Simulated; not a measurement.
# MoS2: stress in a strained cell

Aim: deform MoS2 (equal xx and yy strain of -3 %) and compute stress, forces and field gradients with LAPW, PAW and all-electron datasets made for the crystal.

Computed with an electronic-structure code (DFT PBE, scalar-relativistic, unless a step's input says otherwise).

### 1 Starting point

The structure is trigonal, space group R3m (No. 160). The conventional cell has a = 3.163 Å, b = 3.163 Å, c = 18.370 Å, α = 90.00°, β = 90.00°, γ = 120.00°. Mo (site symmetry 3m) has 6 S at 2.36 Å as nearest neighbours. S (site symmetry 3m) is surrounded by 3 Mo at 2.36 Å.

Structure file:

```
CELL_PARAMETERS angstrom
1.58150 0.91308 6.12333
-1.58150 0.91308 6.12333
0.00000 -1.82616 6.12333
ATOMIC_POSITIONS crystal
Mo 0.00000 0.00000 0.00000
S 0.74840 0.74840 0.74840
S 0.58490 0.58490 0.58490
```

Atoms are numbered in the order of the input: Mo1, S2, S3.

### 2 The deformed structure

Space group R3m before, R3m after.

### 3 Full-potential LAPW

Input file input.yaml:

```yaml
crystal:
  lattice:
    - [1.5340553461, 0.885687267, 6.12333]
    - [-1.5340553461, 0.885687267, 6.12333]
    - [0.0, -1.771374534, 6.12333]
  atoms:
    - { symbol: Mo, position: [0.0, 0.0, 0.0] }
    - { symbol: S, position: [0.7484, 0.7484, 0.7484] }
    - { symbol: S, position: [0.5849, 0.5849, 0.5849] }
kpoints:
  mp_grid: { grid: [13, 13, 13] }
  band_path:
    path:
      - [0.0, 0.0, 0.0]
      - [0.5, 0.5, 0.5]
      - [0.8193859026, 0.1806140974, 0.5]
      - [0.5, -0.1806140974, 0.1806140974]
      - [0.5, 0.0, 0.0]
      - [0.0, 0.0, 0.0]
      - [0.3403070487, -0.3403070487, 0.0]
      - [0.6596929513, 0.0, 0.3403070487]
      - [0.5, 0.0, 0.5]
    npoints: 5
scf:
  occupations: { method: fermi_dirac, width: 0.05 }
hamiltonian:
  xc: pbe
  pseudopotentials: { kind: all_electron, lapw: { basis_error: 0.0005 } }
output:
  forces: true
  stress: true
  eigenvalues: true
```

Started as:

```
$ dft run input.yaml --threads 1 --pin off --max-ram 4096MiB --backend cpu --events-out ev --progress --plain --runs-dir out
```

Standard output:

```text
LAPW: plane waves up to 8.974 Å⁻¹, error target 5.0e-4 eV per atom; small_component_spin mean_spin; S in spheres of 1.040 Å, 14 of its electrons in bands, Dirac shells []; Mo in spheres of 1.282 Å, 32 of its electrons in bands, Dirac shells []
Engine: dft
Pseudopotentials: kind: all_electron
Pseudopotential: Mo, LAPW, valence charge 32, Koelling and Harmon's equation, gaussian nucleus
Pseudopotential: S, LAPW, valence charge 14, Koelling and Harmon's equation, gaussian nucleus
Functional definition: PBE
  parameter kappa = 0.804
  parameter beta = 0.06672455060314922
  exchange = pbe_x(kappa = kappa, mu = beta*pi^2/3)
  correlation = pbe_c(beta = beta)
Crystal: 3 atoms, lattice volume = 49.918 Å³
Basis set: ecut = 306.82852227945807 eV, 623 PW (Γ), FFT grids on a1−a3, a2−a3, a3, exchange–correlation at level 2
Bands: 36, of which v1, the nominal top of the filled ones, is band 30 counted from 1 (29 counted from 0)
Symmetry: 6 space group operations
Space group: R3m (ITA 160), of the structure as read, at distance tolerance 3.7e-5 Å
k-points: 231 of 2197 (time reversal used)
Non-local potential: Mo, projectors of the file, none
Non-local potential: S, projectors of the file, none
Initial density: superposition of atomic densities (chi_scale 0.1, normalization cell, long waves kept (reshape's long-wave potential 0.16 eV rms))
Initial wavefunctions: plane waves of lowest kinetic energy (no species holds an atomic orbital)
Functional: x = pbe(κ = 0.804, μ = 0.2195149727645171), c = pbe(β = 0.06672455060314922)
iter 1 solved again at ethr=4.21e-3 eV; its pass at ethr=1.00e-1 eV (dr2=2.53e0 eV) is discarded
SCF iter   1: F=—  HF=-131906.669791 eV  |F-HF|=—  |Δ(HF+E_count)|=         —  Δρ=6.58e-2  dr2=2.53e0  ethr=4.21e-3  ⟨swp⟩=2.0  Hψ=55745  notcnv=0
preconditioner: auto → Resta (q_TF=auto, 2.813 Å⁻¹)  ε∞=5.2  [insulator: Δε(μ)=0.911 eV  Ē_g=10.919 eV  σ=0.050 eV  W_gap=1.00  n_scr=22 (ndim 8)  ℏωp=22.3 eV  f_vac=0.109  D(μ)=0.00/eV (n_scr^D=0)  ε∞_Penn≈5.2]
SCF iter   2: F=—  HF=-131905.867475 eV  |F-HF|=—  |Δ(HF+E_count)|=   8.02e-1  Δρ=3.05e-2  dr2=1.89e0  ethr=4.21e-3  ⟨swp⟩=3.0  Hψ=24801  notcnv=0
SCF iter   3: F=—  HF=-131905.542340 eV  |F-HF|=—  |Δ(HF+E_count)|=   3.25e-1  Δρ=1.92e-2  dr2=2.73e-1  ethr=3.15e-3  ⟨swp⟩=2.0  Hψ=22419  notcnv=0
iter 4 solved again at ethr=2.23e-5 eV; its pass at ethr=4.55e-4 eV (dr2=1.34e-2 eV) is discarded
SCF iter   4: F=—  HF=-131905.475533 eV  |F-HF|=—  |Δ(HF+E_count)|=         —  Δρ=3.24e-3  dr2=1.33e-2  ethr=2.23e-5  ⟨swp⟩=2.0  Hψ=42583  notcnv=0
the basis was enlarged: its passes take 10.6 MiB over the memory plan, 1 of 1 planned eigensolver slots
SCF iter   5: F=—  HF=-131905.476386 eV  |F-HF|=—  |Δ(HF+E_count)|=   8.53e-4  Δρ=1.95e-3  dr2=3.78e-3  ethr=2.22e-5  ⟨swp⟩=2.0  Hψ=24308  notcnv=0
SCF iter   6: F=—  HF=-131905.476128 eV  |F-HF|=—  |Δ(HF+E_count)|=   2.58e-4  Δρ=3.97e-4  dr2=1.35e-4  ethr=6.29e-6  ⟨swp⟩=2.0  Hψ=23578  notcnv=0
SCF iter   7: F=—  HF=-131905.476242 eV  |F-HF|=—  |Δ(HF+E_count)|=   1.14e-4  Δρ=1.59e-4  dr2=4.04e-5  ethr=2.26e-7  ⟨swp⟩=3.0  Hψ=24916  notcnv=0
SCF iter   8: F=—  HF=-131905.476258 eV  |F-HF|=—  |Δ(HF+E_count)|=   1.58e-5  Δρ=5.87e-5  dr2=3.73e-6  ethr=6.74e-8  ⟨swp⟩=3.0  Hψ=24460  notcnv=0
SCF iter   9: F=—  HF=-131905.476260 eV  |F-HF|=—  |Δ(HF+E_count)|=   2.16e-6  Δρ=1.97e-5  dr2=3.82e-7  ethr=6.22e-9  ⟨swp⟩=3.0  Hψ=25035  notcnv=0
SCF iter  10: F=-131905.476260 eV  HF=-131905.476260 eV  |F-HF|=6.69e-10  |Δ(HF+E_count)|=   8.28e-8  Δρ=3.86e-6  dr2=9.68e-9  ethr=6.37e-10  ⟨swp⟩=2.6  Hψ=23805  notcnv=0
SCF 1 converged in 10 iterations: F = -131905.476260 eV  dr2 = 9.68e-9
NSCF: frozen V_eff on 41 k-points
SCF converged after 10 iterations
Free energy (F): -131905.476260 eV
Harris-Foulkes:  -131905.476260 eV  (|F-HF|=6.69e-10)
Internal energy: -131905.476260 eV  (E = F + TS)
E sigma→0 (E₀):  -131905.476260 eV
Entropy (-TS):   -0.000000 eV (-0.000 meV/atom)
Fermi energy:    13.988306 eV
--- Per-component energies (eV) ---
  E_band       = -7652.119548
  E_kinetic    = 136018.903088
  E_xc         = -4771.559561
  E_electrostatic = -263152.819786  (all electrons and nuclei)
  E_smearing   = -0.000000  (= −TS)
  E_closure    = 0.000000  (closes the sum)
  E_atoms      = -131884.088107  (free atoms, spherical and without spin; not in F)
  Σ components = -131905.476260   (vs F -131905.476260, Δ=0.00e0)
  Basis errors (estimates in eV, not in F): energy 2.5e-4 per atom: plane waves 2.3e-4 (1.3e-4 summed), levels above the bands 1.7e-65, relativity 2.2e-8, radial functions 2.1e-5, core shells 7.8e-11; eigenvalues (radial functions only) 4.9e-7; not estimated: angular momenta, meshes, grids; target (lapw.basis_error) 5.0e-4; muffin-tin radii S 1.040 Å, Mo 1.282 Å
--- Forces (eV/Å), atoms counted from 1 ---
  atom   1  Mo     0.00000000    -0.00000000    -0.00272824
  atom   2  S      0.00000000     0.00000000     2.10685158
  atom   3  S      0.00000000    -0.00000000    -2.10415484
  max |Σ_I F_I| component: 3.15e-5 eV/Å
--- Stress (GPa, compression-positive) ---
       20.224115       0.000000       0.000000
        0.000000      20.224115       0.000000
        0.000000       0.000000      23.068966
  P = ⅓ Tr σ = 21.1724 GPa (211.724 kbar)
--- Band table (eV; the first three rows and the last of 231) ---
  k-point 0: bands = ["-459.9045", "-362.6227", "-362.6017", "-362.6017", "-204.5007", "-204.5007", "-204.4913", "-204.4793", "-204.4793", "-192.4795", "-192.4754", "-137.2681", "-137.2681", "-137.2645", "-137.2645", "-137.2120", "-137.2070", "-47.9523", "-22.2131", "-21.8637", "-21.8637", "-2.0962", "-0.1754", "6.0607", "9.7735", "9.7735", "11.0668", "11.0668", "12.0827", "12.1689", "15.8083", "15.8083", "16.3395", "16.3395", "19.3846", "21.9933"]
  k-point 1: bands = ["-459.9045", "-362.6227", "-362.6017", "-362.6017", "-204.5007", "-204.5007", "-204.4913", "-204.4793", "-204.4793", "-192.4795", "-192.4754", "-137.2681", "-137.2681", "-137.2645", "-137.2645", "-137.2120", "-137.2070", "-47.9487", "-22.2062", "-21.8975", "-21.8712", "-1.9901", "-0.1473", "6.1773", "9.5657", "9.8858", "10.6443", "10.9030", "12.1211", "12.3690", "15.7232", "15.9847", "15.9908", "16.2211", "19.8469", "22.0579"]
  k-point 2: bands = ["-459.9045", "-362.6227", "-362.6017", "-362.6017", "-204.5007", "-204.5007", "-204.4913", "-204.4793", "-204.4793", "-192.4795", "-192.4754", "-137.2681", "-137.2681", "-137.2645", "-137.2645", "-137.2120", "-137.2070", "-47.9387", "-22.1870", "-21.9903", "-21.8918", "-1.6854", "-0.0663", "6.4805", "9.0833", "9.9082", "10.2048", "10.5086", "12.0846", "12.4052", "15.2918", "15.8022", "15.9229", "16.4319", "20.8956", "22.1169"]
  k-point 230: bands = ["-459.9045", "-362.6227", "-362.6017", "-362.6017", "-204.5007", "-204.5007", "-204.4913", "-204.4793", "-204.4793", "-192.4795", "-192.4754", "-137.2681", "-137.2681", "-137.2645", "-137.2645", "-137.2120", "-137.2070", "-47.9487", "-22.2063", "-21.8975", "-21.8712", "-1.7747", "-0.5285", "7.0662", "9.5566", "9.6133", "9.8746", "10.9251", "11.2298", "13.3673", "15.7527", "16.0494", "16.0776", "16.1273", "19.8126", "22.5138"]
```

It took 4.7 min on 1 thread of Arm Neoverse V1, shared host; peak memory 1 GiB.

Read from it: pressure 21.17 GPa; gap 1.05 eV, indirect from T to Γ–S0; largest force 2.107 eV/Å.

### 4 Frozen-core PAW

Input file input.yaml:

```yaml
crystal:
  lattice:
    - [1.5340553461, 0.885687267, 6.12333]
    - [-1.5340553461, 0.885687267, 6.12333]
    - [0.0, -1.771374534, 6.12333]
  atoms:
    - { symbol: Mo, position: [0.0, 0.0, 0.0] }
    - { symbol: S, position: [0.7484, 0.7484, 0.7484] }
    - { symbol: S, position: [0.5849, 0.5849, 0.5849] }
kpoints:
  mp_grid: { grid: [13, 13, 13] }
scf:
  occupations: { method: fermi_dirac, width: 0.05 }
hamiltonian:
  xc: pbe
  pseudopotentials: { kind: paw }
output:
  forces: true
  stress: true
  eigenvalues: true
  efg: { contact_densities: true }
  write_density: true
  write_potential: true
  elf: true
  volumetric_format: npy
```

Started as:

```
$ dft run input.yaml --threads 1 --pin off --max-ram 4096MiB --backend cpu --events-out ev --progress --plain --runs-dir out
```

Standard output:

```text
basis.fft_grid_basis auto: the FFT boxes are laid along the combinations [[1, -1, 0], [0, 1, 0], [0, -1, 1]] of the cell's own vectors, 3.068, 6.374 and 3.068 Å long. The dense box has 24×45×24 points. Along the cell's own vectors, as sized, it would have 45×45×45, 3.52 times as many. Of the 6 symmetry operations that the crystal satisfies within crystal.symmetry.tolerance (time reversal apart; of a slab, those that keep its plane) the dense box along the cell's own vectors carries 6, and the one as laid loses 4 of those. basis.fft_grid_basis: typed keeps the cell's own vectors: state it where this run's energies or levels are differenced outside the engine with another run's, or held beside a run that keeps those vectors. Those combinations have planes normal to reciprocal vector 3, as the cell's own vectors have. Each planar average written beside output.write_density, output.write_potential has a row for each plane of the box: 24. The volumetric files lie along those combinations, not along the cell's own vectors: a cube or XSF file states them, and fields.json those of NumPy files.
Mo: output.efg is read without spin–orbit coupling, which moves field gradients at and beside such atoms by some per cent and up to a factor of two; PAW files take it under magnetization.noncollinear and magnetization.spin_orbit
[... 1 set-up line as earlier in the session ...]
Pseudopotentials: kind: paw
Pseudopotential: Mo, paw, valence charge 14, recommended cutoff 420 eV (normal)
Pseudopotential: S, paw, valence charge 6, recommended cutoff 420 eV (normal)
[... 5 set-up lines as earlier in the session ...]
Crystal: 3 atoms, lattice volume = 49.918 Å³
Basis set: ecut = 420 eV, 969 PW (Γ), FFT grids on a1−a2, a2, −a2+a3, exchange–correlation on 48×90×48 points (8 copies of the dense FFT grid, shifted against one another)
Bands: 17, of which v1, the nominal top of the filled ones, is band 13 counted from 1 (12 counted from 0)
[... 2 set-up lines as earlier in the session ...]
k-points: 231 of 2197 (time reversal used)
Non-local potential: Mo, projectors of the file, l = 0: 3, l = 1: 2, l = 2: 2, l = 3: 1
Non-local potential: S, projectors of the file, l = 0: 2, l = 1: 2, l = 2: 2
PAW form: soft (Blöchl's): semilocal exchange-correlation on the pseudo side does not see the compensation charge
PAW one-centre angular grid: Mo, 590 points (default); XC on 64 Gauss nodes
PAW one-centre angular grid: S, 110 points (default); XC on 64 Gauss nodes
Initial density: superposition of atomic densities (neutral atoms: chi_scale 0, normalization atom), corrected by the library's trained network
Initial wavefunctions: pseudopotential atomic-orbital guess
[... 1 set-up line as earlier in the session ...]
SCF iter   1: F=—  HF=-6762.420195 eV  |F-HF|=—  |Δ(HF+E_count)|=         —  Δρ=6.36e-3  dr2=5.22e-3  ethr=1.77e-3  ⟨swp⟩=6.0  Hψ=22624  notcnv=0
preconditioner: auto → none  [insulator: Δε(μ)=1.056 eV  Ē_g=8.780 eV  σ=0.050 eV  W_gap=1.00  n_scr=10 (ndim 8)  ℏωp=22.3 eV  f_vac=0.017  D(μ)=0.00/eV (n_scr^D=0)  ε∞_Penn≈7.5]
SCF iter   2: F=—  HF=-6762.423357 eV  |F-HF|=—  |Δ(HF+E_count)|=   3.16e-3  Δρ=3.39e-3  dr2=2.18e-3  ethr=2.01e-5  ⟨swp⟩=2.0  Hψ=7884  notcnv=0
SCF iter   3: F=—  HF=-6762.425897 eV  |F-HF|=—  |Δ(HF+E_count)|=   2.54e-3  Δρ=2.43e-3  dr2=6.24e-3  ethr=8.38e-6  ⟨swp⟩=2.1  Hψ=6157  notcnv=0  recentre
SCF iter   4: F=—  HF=-6762.425476 eV  |F-HF|=—  |Δ(HF+E_count)|=   4.21e-4  Δρ=5.49e-4  dr2=3.76e-4  ethr=8.38e-6  ⟨swp⟩=2.0  Hψ=5510  notcnv=0
SCF iter   5: F=—  HF=-6762.425456 eV  |F-HF|=—  |Δ(HF+E_count)|=   2.08e-5  Δρ=1.02e-4  dr2=6.52e-6  ethr=1.45e-6  ⟨swp⟩=2.0  Hψ=4884  notcnv=0
SCF iter   6: F=—  HF=-6762.425521 eV  |F-HF|=—  |Δ(HF+E_count)|=   6.54e-5  Δρ=6.01e-5  dr2=3.03e-6  ethr=2.51e-8  ⟨swp⟩=2.0  Hψ=5934  notcnv=0
SCF iter   7: F=—  HF=-6762.425521 eV  |F-HF|=—  |Δ(HF+E_count)|=   2.76e-7  Δρ=1.97e-5  dr2=2.88e-7  ethr=1.16e-8  ⟨swp⟩=2.1  Hψ=5295  notcnv=0
SCF iter   8: F=-6762.425521 eV  HF=-6762.425521 eV  |F-HF|=6.98e-10  |Δ(HF+E_count)|=   1.13e-7  Δρ=4.49e-6  dr2=1.44e-8  ethr=3.85e-10  ⟨swp⟩=10.7  Hψ=30076  notcnv=0
SCF 1 converged in 8 iterations: F = -6762.425521 eV  dr2 = 1.44e-8
SCF converged after 8 iterations
Free energy (F): -6762.425521 eV
Harris-Foulkes:  -6762.425521 eV  (|F-HF|=6.98e-10)
Internal energy: -6762.425521 eV  (E = F + TS)
E sigma→0 (E₀):  -6762.425521 eV
Entropy (-TS):   -0.000000 eV (-0.000 meV/atom)
Fermi energy:    12.574957 eV
--- Per-component energies (eV) ---
  E_band       = -131.664676
  E_kinetic    = 666.024096
  E_local      = -2036.982954  (includes V_loc(G=0)·N_el)
  E_nonlocal   = 199.996854
  E_hartree    = 801.596113
  E_xc         = -381.984359
  E_vxc        = -409.674411  (∫ρ·V_xc dr)
  E_paw        = -4402.256339  (= ΣΔE_a)
  E_vpaw       = -154.225485  (= ΣTr[D̂ρ^β])
  E_aug_tail   = 0.000040  (compensation charges beyond the density's cutoff)
  E_ewald      = -1608.818971
  E_smearing   = -0.000000  (= −TS)
  E_closure    = 0.000000  (closes the sum)
  Σ components = -6762.425521   (vs F -6762.425521, Δ=0.00e0)
--- Forces (eV/Å), atoms counted from 1 ---
  atom   1  Mo     0.00000000    -0.00000000    -0.00247276
  atom   2  S      0.00000000     0.00000000     2.10584835
  atom   3  S      0.00000000    -0.00000000    -2.10333777
  max |Σ_I F_I| component: 3.78e-5 eV/Å
--- Stress (GPa, compression-positive) ---
       20.200640       0.000000       0.000000
        0.000000      20.200640       0.000000
        0.000000       0.000000      23.053462
  P = ⅓ Tr σ = 21.1516 GPa (211.516 kbar)
--- PAW observables at the nuclei: V_zz in 10²¹ V/m², potentials from the cell's mean, atoms counted from 1 ---
  atom   1  Mo V_zz =    -8.696007   η = 0.0000   by run symmetry: allowed
            electrostatic potential = -6352.802993 V   contact ρ = 595259.050484 e/Å³
  atom   2  S  V_zz =    -6.421506   η = 0.0000   by run symmetry: allowed
            electrostatic potential = -1638.045005 V   contact ρ = 19770.575073 e/Å³
  atom   3  S  V_zz =    -6.282422   η = 0.0000   by run symmetry: allowed
            electrostatic potential = -1638.041135 V   contact ρ = 19770.622800 e/Å³
--- Band table (eV; the first three rows and the last of 231) ---
  k-point 0: bands = ["-49.3658", "-23.6295", "-23.2793", "-23.2793", "-3.5140", "-1.5910", "4.6477", "8.3560", "8.3560", "9.6510", "9.6510", "10.6696", "10.7543", "14.3944", "14.3944", "14.9246", "14.9246"]
  k-point 1: bands = ["-49.3622", "-23.6226", "-23.3131", "-23.2867", "-3.4078", "-1.5628", "4.7642", "8.1486", "8.4685", "9.2290", "9.4872", "10.7067", "10.9559", "14.3084", "14.5699", "14.5768", "14.8063"]
  k-point 2: bands = ["-49.3522", "-23.6034", "-23.4059", "-23.3074", "-3.1030", "-1.4819", "5.0672", "7.6670", "8.4934", "8.7878", "9.0926", "10.6706", "10.9933", "13.8770", "14.3856", "14.5084", "15.0178"]
  k-point 230: bands = ["-49.3622", "-23.6227", "-23.3131", "-23.2867", "-3.1930", "-1.9434", "5.6535", "8.1395", "8.1980", "8.4572", "9.5093", "9.8143", "11.9560", "14.3385", "14.6352", "14.6627", "14.7129"]
```

It took 32 s on 1 thread of Arm Neoverse V1, shared host; peak memory 0.52 GiB.

Read from it: pressure 21.15 GPa; gap on the k mesh 1.05 eV (an odd mesh misses the zone boundary); largest force 2.106 eV/Å; Vzz Mo1 -8.70 (η = 0.00), S2 -6.42 (η = 0.00), S3 -6.28 (η = 0.00) (10²¹ V/m²).

The fields are shown in the conventional cell of this run's space group, carried over from its grid by interpolation.

Density in a lattice plane of the grid's cell (edges 3.07 and 18.37 Å, at 0.000 of the third edge), which holds Mo and S.

Values in e/Å³, 12 rows by 6 columns:
```
0.18 0.25 0.48 0.64 0.48 0.25
0.08 0.06 0.04 0.04 0.04 0.06
0.10 1.06 0.49 0.18 0.49 1.06
0.29 0.32 0.58 1.07 0.58 0.32
0.07 1.05 0.50 0.18 0.50 1.05
0.07 0.06 0.04 0.04 0.04 0.06
0.09 0.17 0.48 0.75 0.48 0.17
0.19 0.25 0.58 1.05 0.58 0.25
0.09 0.17 0.48 0.75 0.48 0.17
0.01 0.02 0.04 0.06 0.04 0.02
0.18 0.25 0.48 0.64 0.48 0.25
6.29 4.84 0.64 0.27 0.64 4.84
```
Columns run along the first of these edges and rows up along the second, over one cell in 6 and 12 even steps from the bottom left corner. Atoms in the plane (fractional): Mo at (0.00, 0.00), S at (0.00, 0.75), S at (0.00, 0.58).

ELF in the same plane.

Ten even steps from '0' (0.01) to '9' (0.94):
```
425752
127872
001310
994049
067176
762126
432323
077177
996069
310001
016861
027872
322322
222322
027872
004640
001110
127872
425752
272227
```
Columns run along the first of these edges and rows up along the second, over one cell in 6 and 20 even steps from the bottom left corner. Atoms in the plane (fractional): Mo at (0.00, 0.00), S at (0.00, 0.75), S at (0.00, 0.58).

Both are smooth fields of the valence electrons: close to the nuclei they are not physical.

Maxima of ELF outside the ion cores: 0.95 beside S, off the lines to its neighbours, 0.9 Å from S; 0.86 on the S–Mo line, 0.8 Å from S.

(Part 1 of 2 ends here.)
